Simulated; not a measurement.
**NbPdSe4: a closer look at a trial structure**

This session takes a relaxed cell of NbPdSe4 and sets out to compute bands, density of states and charges, tighten the relaxation, test it by its phonons and repeat the electronic structure at other levels of theory.

Program: an electronic-structure code. Level of theory: DFT PBE, scalar-relativistic, plane waves, PAW, unless a step names another level. These are calculated values, not measurements.

2 further runs of the same task are left out: 2 that didn't finish.

## Step 1: The system as given

Symmetry: P-3m1, No. 164, trigonal system. Conventional cell: a = 3.607 Å, b = 3.607 Å, c = 13.235 Å, α = 90.00°, β = 90.00°, γ = 120.00°. Nb (site symmetry -3m) is surrounded by 6 Se at 2.64 Å. Pd (site symmetry -3m) has 6 Se at 2.50 Å as nearest neighbours. Se (site symmetry 3m) is surrounded by 3 Pd at 2.50 Å. Se (site symmetry 3m) has 3 Nb at 2.64 Å as nearest neighbours.

As a file:

```xyz
6
Lattice="3.6074 0.0000 0.0000 -1.8037 3.1241 0.0000 0.0000 0.0000 13.2348" Properties=species:S:1:pos:R:3 pbc="T T T"
Nb    0.0000    0.0000    6.6174
Pd    0.0000    0.0000    0.0000
Se    0.0000    2.0827   11.8475
Se    0.0000    2.0827    5.0009
Se    1.8037    1.0414    8.2338
Se    1.8037    1.0414    1.3872
```

The cell was relaxed beforehand at this level, from a database cell with other species swapped in; it needn't be the stable form of this composition. At a tolerance of 0.05 Å it has space group P-3m1 (No. 164); it has 24.86 Å³/atom, an uncorrected energy of -0.53 eV/atom over the elements.

## Step 2: Bands, states and charges

input.yaml

```yaml
crystal:
  lattice:
    - [3.6073508435, 0.0, 0.0]
    - [-1.8036754218, 3.1240574708, 0.0]
    - [0.0, 0.0, 13.2347616077]
  atoms:
    - { symbol: Nb, position: [0.0, 0.0, 0.5] }
    - { symbol: Pd, position: [0.0, 0.0, 0.0] }
    - { symbol: Se, position: [0.3333333333, 0.6666666667, 0.8951822866] }
    - { symbol: Se, position: [0.3333333333, 0.6666666667, 0.3778641094] }
    - { symbol: Se, position: [0.6666666667, 0.3333333333, 0.6221358906] }
    - { symbol: Se, position: [0.6666666667, 0.3333333333, 0.1048177134] }
basis:
  ecutwfc: 420
kpoints:
  mp_grid: { grid: [12, 12, 4] }
  band_path:
    path:
      - [[0.0, 0.0, 0.0], [0.5, 0.0, 0.0], [0.33333333, 0.33333333, 0.0], [0.0, 0.0, 0.0], [0.0, 0.0, 0.5], [0.5, 0.0, 0.5], [0.33333333, 0.33333333, 0.5], [0.0, 0.0, 0.5]]
      - [[0.5, 0.0, 0.5], [0.5, 0.0, 0.0]]
      - [[0.33333333, 0.33333333, 0.5], [0.33333333, 0.33333333, 0.0]]
    npoints: 14
hamiltonian:
  xc: pbe
scf:
  occupations: { method: gaussian, width: 0.1 }
  n_extra_bands: 15
output:
  forces: true
  stress: true
  eigenvalues: true
  populations: true
  dos: { projected: true, de: 0.02, nscf_kmesh: { grid: [15, 15, 5] } }
  bader: true
  write_density: true
  write_potential: true
  elf: true
  volumetric_format: npy
```

Started as:

```sh
$ dft run input.yaml --threads 1 --pin off --max-ram 2560MiB --backend cpu --events-out ev --progress --plain --runs-dir out
```

What it wrote:

```text
Warning: RAYON_NUM_THREADS=1 ignored (pool sized by the plan → 1); use --threads N
scf.n_extra_bands = 15 over 48 filled bands (N_el = 95.0): the run solves 63 bands
Engine: dft, x86_64-unknown-linux-gnu
Pseudopotentials: kind: paw
Pseudopotential: Nb, paw, valence charge 13, recommended cutoff 420 eV (normal), Nb.paw
Pseudopotential: Pd, paw, valence charge 18, recommended cutoff 420 eV (normal), Pd.paw
Pseudopotential: Se, paw, valence charge 16, recommended cutoff 420 eV (normal), Se.paw
Functional definition: PBE
  parameter kappa = 0.804
  parameter beta = 0.06672455060314922
  exchange = pbe_x(kappa = kappa, mu = beta*pi^2/3)
  correlation = pbe_c(beta = beta)
Crystal: 6 atoms, lattice volume = 149.150 Å³
Basis set: ecut = 420 eV, 2889 PW (Γ), exchange–correlation on 50×50×180 points (8 copies of the dense FFT grid, shifted against one another)
Bands: 63, of which v1, the nominal top of the filled ones, is band 48 counted from 1 (47 counted from 0)
Symmetry: 12 space group operations
Space group: P-3m1 (ITA 164), of the structure as read, at distance tolerance 5.3e-5 Å
k-points: 69 of 576
Non-local potential: Nb, projectors of the file, l = 0: 3, l = 1: 2, l = 2: 2, l = 3: 1
Non-local potential: Pd, projectors of the file, l = 0: 2, l = 1: 2, l = 2: 2, l = 3: 1
Non-local potential: Se, projectors of the file, l = 0: 2, l = 1: 2, l = 2: 3, l = 3: 1
PAW form: soft (Blöchl's): semilocal exchange-correlation on the pseudo side does not see the compensation charge
PAW one-centre angular grid: Nb, 590 points (default); XC on 64 Gauss nodes
PAW one-centre angular grid: Pd, 590 points (default); XC on 64 Gauss nodes
PAW one-centre angular grid: Se, 590 points (default); XC on 64 Gauss nodes
Initial density: superposition of atomic densities (neutral atoms: chi_scale 0, normalization atom), corrected by the library's trained network
Initial wavefunctions: pseudopotential atomic-orbital guess
Functional: x = pbe(κ = 0.804, μ = 0.2195149727645171), c = pbe(β = 0.06672455060314922)
SCF iter   1: F=—  HF=-33404.612617 eV  |F-HF|=—  |Δ(HF+E_count)|=         —  Δρ=3.55e-3  dr2=2.62e-2  ethr=1.77e-3  ⟨swp⟩=5.4  Hψ=16144  notcnv=0  defer=236
preconditioner: auto → LDOS  [metal: Δε(μ)=0.008 eV  Ē_g=10.378 eV  σ=0.100 eV  W_gap=0.04  n_scr=52 (ndim 8)  ℏωp=19.0 eV  f_vac=0.168  D(μ)=1.84/eV (n_scr^D=6)  β→1.0]
SCF iter   2: F=—  HF=-33404.658436 eV  |F-HF|=—  |Δ(HF+E_count)|=   4.58e-2  Δρ=1.09e-2  dr2=3.18e-1  ethr=2.76e-5  ⟨swp⟩=2.1  Hψ=8583  notcnv=0  defer=582
SCF iter   3: F=—  HF=-33404.611760 eV  |F-HF|=—  |Δ(HF+E_count)|=   4.67e-2  Δρ=1.32e-3  dr2=5.26e-3  ethr=2.76e-5  ⟨swp⟩=2.5  Hψ=7289  notcnv=0  defer=582
SCF iter   4: F=—  HF=-33404.611063 eV  |F-HF|=—  |Δ(HF+E_count)|=   6.97e-4  Δρ=2.96e-4  dr2=3.57e-4  ethr=5.54e-6  ⟨swp⟩=1.7  Hψ=5254  notcnv=0  defer=264
SCF iter   5: F=—  HF=-33404.611003 eV  |F-HF|=—  |Δ(HF+E_count)|=   6.08e-5  Δρ=7.29e-5  dr2=1.48e-5  ethr=3.75e-7  ⟨swp⟩=2.0  Hψ=4877  notcnv=0  defer=264
SCF iter   6: F=—  HF=-33404.611001 eV  |F-HF|=—  |Δ(HF+E_count)|=   1.94e-6  Δρ=2.12e-5  dr2=1.15e-6  ethr=1.55e-8  ⟨swp⟩=2.0  Hψ=5414  notcnv=0  defer=264
SCF iter   7: F=-33404.611000 eV  HF=-33404.611000 eV  |F-HF|=2.97e-9  |Δ(HF+E_count)|=   2.29e-7  Δρ=6.96e-6  dr2=6.01e-8  ethr=1.05e-10  ⟨swp⟩=13.5  Hψ=32984  notcnv=0
SCF 1 converged in 7 iterations: F = -33404.611000 eV  dr2 = 6.01e-8
NSCF: frozen V_eff on 129 k-points
NSCF: frozen V_eff on 119 k-points
SCF converged after 7 iterations
Free energy (F): -33404.611000 eV
Harris-Foulkes:  -33404.611000 eV  (|F-HF|=2.97e-9)
Internal energy: -33404.601659 eV  (E = F + TS)
E sigma→0 (E₀):  -33404.606330 eV
Entropy (-TS):   -0.009341 eV (-1.557 meV/atom)
Fermi energy:    9.161224 eV
--- Per-component energies (eV) ---
  E_band       = -2030.990914
  E_kinetic    = 1375.725001
  E_local      = -16069.971771  (includes V_loc(G=0)·N_el)
  E_nonlocal   = -2046.680862
  E_hartree    = 7542.953513
  E_xc         = -759.465619
  E_vxc        = -815.160995  (∫ρ·V_xc dr)
  E_paw        = -14468.357066  (= ΣΔE_a)
  E_vpaw       = 439.193270  (= ΣTr[D̂ρ^β])
  E_aug_tail   = -0.002134  (compensation charges beyond the density's cutoff)
  E_ewald      = -8978.802722
  E_smearing   = -0.009341  (= −TS)
  E_closure    = 0.000000  (closes the sum)
  Σ components = -33404.611000   (vs F -33404.611000, Δ=0.00e0)
--- Forces (eV/Å), atoms counted from 1 ---
  atom   1  Nb    -0.00000000     0.00000000     0.00000000
  atom   2  Pd     0.00000000     0.00000000     0.00000000
  atom   3  Se    -0.00000000    -0.00000000    -0.00025390
  atom   4  Se     0.00000000    -0.00000000    -0.00515688
  atom   5  Se    -0.00000000     0.00000000     0.00515688
  atom   6  Se     0.00000000     0.00000000     0.00025390
  max |Σ_I F_I| component: 2.31e-18 eV/Å
--- Stress (GPa, compression-positive) ---
        0.037173       0.000000       0.000000
        0.000000       0.037173      -0.000000
        0.000000      -0.000000       0.027806
  P = ⅓ Tr σ = 0.0341 GPa (0.341 kbar)
--- Band table (eV; the first three rows and the last of 69) ---
  k-point 0: bands = ["-76.4944", "-46.6614", "-42.2157", "-42.1896", "-42.1896", "-38.8275", "-38.8275", "-38.8254", "-38.8254", "-38.8199", "-38.8199", "-38.8175", "-38.8175", "-38.8155", "-38.8149", "-38.4626", "-38.4626", "-38.4623", "-38.4623", "-38.4470", "-38.4470", "-38.4468", "-38.4468", "-38.4376", "-38.4374", "-22.6737", "-22.6737", "-22.6495", "-5.2300", "-4.7003", "-3.9388", "-3.7659", "3.3793", "3.8071", "3.8071", "4.1718", "5.4940", "5.4940", "6.0400", "6.0400", "6.7517", "6.9903", "8.3149", "8.8876", "8.8876", "8.9702", "8.9702", "9.0555", "9.0555", "9.5424", "10.9968", "10.9968", "12.6848", "12.6848", "13.7082", "14.4157", "14.5614", "15.5505", "16.7534", "17.6084", "17.6084", "18.3153", "18.3153"]
  k-point 1: bands = ["-76.4944", "-46.6614", "-42.2157", "-42.1896", "-42.1896", "-38.8275", "-38.8275", "-38.8254", "-38.8254", "-38.8199", "-38.8199", "-38.8175", "-38.8175", "-38.8155", "-38.8149", "-38.4626", "-38.4626", "-38.4623", "-38.4623", "-38.4470", "-38.4470", "-38.4468", "-38.4468", "-38.4376", "-38.4374", "-22.6737", "-22.6737", "-22.6495", "-5.2289", "-4.7051", "-3.9156", "-3.7858", "3.4124", "3.8071", "3.8071", "4.1153", "5.4940", "5.4940", "6.0400", "6.0400", "6.6993", "7.2085", "8.1044", "8.8922", "8.8922", "8.9652", "8.9652", "9.0555", "9.0555", "9.5977", "10.9978", "10.9978", "12.6838", "12.6838", "13.8911", "14.4418", "14.5312", "15.1511", "17.1472", "17.6112", "17.6112", "18.3147", "18.3147"]
  k-point 2: bands = ["-76.4944", "-46.6614", "-42.2157", "-42.1896", "-42.1896", "-38.8275", "-38.8275", "-38.8254", "-38.8254", "-38.8199", "-38.8199", "-38.8175", "-38.8175", "-38.8155", "-38.8149", "-38.4626", "-38.4626", "-38.4623", "-38.4623", "-38.4470", "-38.4470", "-38.4468", "-38.4468", "-38.4376", "-38.4374", "-22.6737", "-22.6737", "-22.6495", "-5.2277", "-4.7099", "-3.8805", "-3.8177", "3.4509", "3.8071", "3.8071", "4.0544", "5.4940", "5.4940", "6.0400", "6.0400", "6.6737", "7.5931", "7.7089", "8.8975", "8.8975", "8.9595", "8.9595", "9.0556", "9.0556", "9.6440", "10.9987", "10.9987", "12.6829", "12.6829", "14.2333", "14.4247", "14.5539", "14.6560", "17.6139", "17.6139", "17.7152", "17.9135", "18.3139"]
  k-point 68: bands = ["-76.4937", "-46.6482", "-42.2151", "-42.1986", "-42.1986", "-38.8269", "-38.8263", "-38.8263", "-38.8248", "-38.8201", "-38.8183", "-38.8183", "-38.8178", "-38.8146", "-38.8146", "-38.4620", "-38.4616", "-38.4616", "-38.4611", "-38.4473", "-38.4473", "-38.4471", "-38.4466", "-38.4368", "-38.4368", "-22.7891", "-22.7891", "-22.6066", "-3.6730", "-3.6730", "-3.3969", "-3.3969", "3.7520", "3.7520", "4.0786", "4.7641", "4.7641", "4.8590", "5.0033", "5.0033", "5.9698", "6.1395", "6.1395", "6.1694", "6.3371", "7.2570", "7.2570", "9.6722", "9.6722", "10.0548", "10.4339", "10.4339", "12.4645", "12.4645", "15.0450", "15.4301", "16.5616", "16.5616", "16.8496", "16.8496", "17.8991", "18.4848", "19.1549"]
--- Löwdin populations: 6 sites ---
  site symbol       q [e]
     0     Nb     12.5772
     1     Pd     16.9130
     2     Se     16.4141
     3     Se     16.1400
     4     Se     16.1400
     5     Se     16.4141
  spilling = 0.004230 (of n_electrons = 95.000000)
--- Bader charges: 6 sites ---
  site symbol  charge [e]  shift [e]
     0     Nb      1.5056     0.0011
     1     Pd      0.2526     0.0106
     2     Se     -0.1214     0.0053
     3     Se     -0.7572     0.0006
     4     Se     -0.7581     0.0006
     5     Se     -0.1215     0.0053
  estimated error of the sums over rays = 1.1e-3 e
```

Wall time 2.1 min (1 thread of AMD EPYC 7R43 (Zen 3), shared host); peak memory 1 GiB.

Site by site:

| atom | Löwdin electrons | Bader charge (e) | Bader volume (Å³) |
| --- | --- | --- | --- |
| Nb1 | 12.58 | +1.51 | 14.5 |
| Pd2 | 16.91 | +0.25 | 15.5 |
| Se3 | 16.41 | -0.12 | 28.3 |
| Se4 | 16.14 | -0.76 | 31.3 |
| Se5 | 16.14 | -0.76 | 31.3 |
| Se6 | 16.41 | -0.12 | 28.3 |

The Löwdin counts miss 0.40 of the 95 electrons, which the atomic orbitals do not span, so they are no charges.

From bands.tsv, the levels nearest the Fermi level at the path's corners, in eV from the Fermi level:

```tsv
point	band 45	band 46	band 47	band 48	band 49	band 50	band 51	band 52
Γ	-0.27	-0.19	-0.19	-0.11	-0.11	0.38	1.84	1.84
M	-2.01	-1.89	-1.42	-0.82	1.14	1.30	1.49	1.89
K	-2.76	-1.91	-1.91	0.56	0.56	0.89	1.20	1.20
Γ	-0.27	-0.19	-0.19	-0.11	-0.11	0.38	1.84	1.84
A	-0.26	-0.20	-0.20	-0.11	-0.11	0.48	1.84	1.84
L	-2.20	-2.00	-1.43	-0.79	1.17	1.30	1.49	1.87
H	-2.82	-1.90	-1.90	0.51	0.51	0.89	1.27	1.27
A	-0.26	-0.20	-0.20	-0.11	-0.11	0.48	1.84	1.84
L	-2.20	-2.00	-1.43	-0.79	1.17	1.30	1.49	1.87
M	-2.01	-1.89	-1.42	-0.82	1.14	1.30	1.49	1.89
H	-2.82	-1.90	-1.90	0.51	0.51	0.89	1.27	1.27
K	-2.76	-1.91	-1.91	0.56	0.56	0.89	1.20	1.20
```

States per cell in windows of 1 eV, from dos.tsv and pdos.tsv (zero at the Fermi level):

```csv
from,to,total,Nb 4d,Pd 4d,Se 4p
-6,-5,4.89,0.14,2.47,2.12
-5,-4,6.92,0.73,2.08,3.65
-4,-3,6.13,1.27,1.83,2.80
-3,-2,5.70,0.52,1.48,3.45
-2,-1,4.77,0.35,0.62,3.67
-1,0,2.34,0.77,0.10,1.39
0,1,3.92,1.26,0.54,1.95
1,2,5.05,2.38,0.45,2.05
2,3,1.18,0.61,0.00,0.44
3,4,2.63,1.27,0.00,1.05
4,5,0.42,0.09,0.00,0.07
5,6,2.35,0.04,0.01,0.15
```

A further 64 or so states lie below the table's range.

Density in a lattice plane of the grid's cell (edges 3.61 and 13.23 Å, at 0.000 of the third edge), which holds Nb and Pd.

Ten even steps from '0' (0.01 e/Å³) to '9' (13.88 e/Å³):
```
300000
000000
000000
000000
000000
000000
000000
000000
100000
320002
100000
000000
000000
000000
000000
000000
000000
000000
300000
940004
```
Columns run along the first of these edges and rows up along the second, over one cell in 6 and 20 even steps from the bottom left corner. Atoms in the plane (fractional): Nb at (0.00, 0.50), Pd at (0.00, 0.00).

ELF in the same plane.

Ten even steps from ' ' (0.00) to '@' (0.76):
```
##====**====
::::##%%##::
  ..##@@##..
    ::==::  
            
    ++##++  
..--%%@@%%--
..--%%@@%%--
@@**--##--**
..@@..--..@@
@@**--##--**
..--%%@@%%--
..--%%@@%%--
    ++##++  
            
    ::==::  
  ..##@@##..
::::##%%##::
##====**====
::##::..::##
```
Columns run along the first of these edges and rows up along the second, over one cell in 6 and 20 even steps from the bottom left corner. Atoms in the plane (fractional): Nb at (0.00, 0.50), Pd at (0.00, 0.00).

Both are smooth fields of the valence electrons: close to the nuclei they are not physical.

Maxima of ELF outside the ion cores: 0.87 beside Se, off the lines to its neighbours, 0.9 Å from Se; 0.80 in the shell around Se, 0.8 Å from Se.

[end of part 1 of 4]
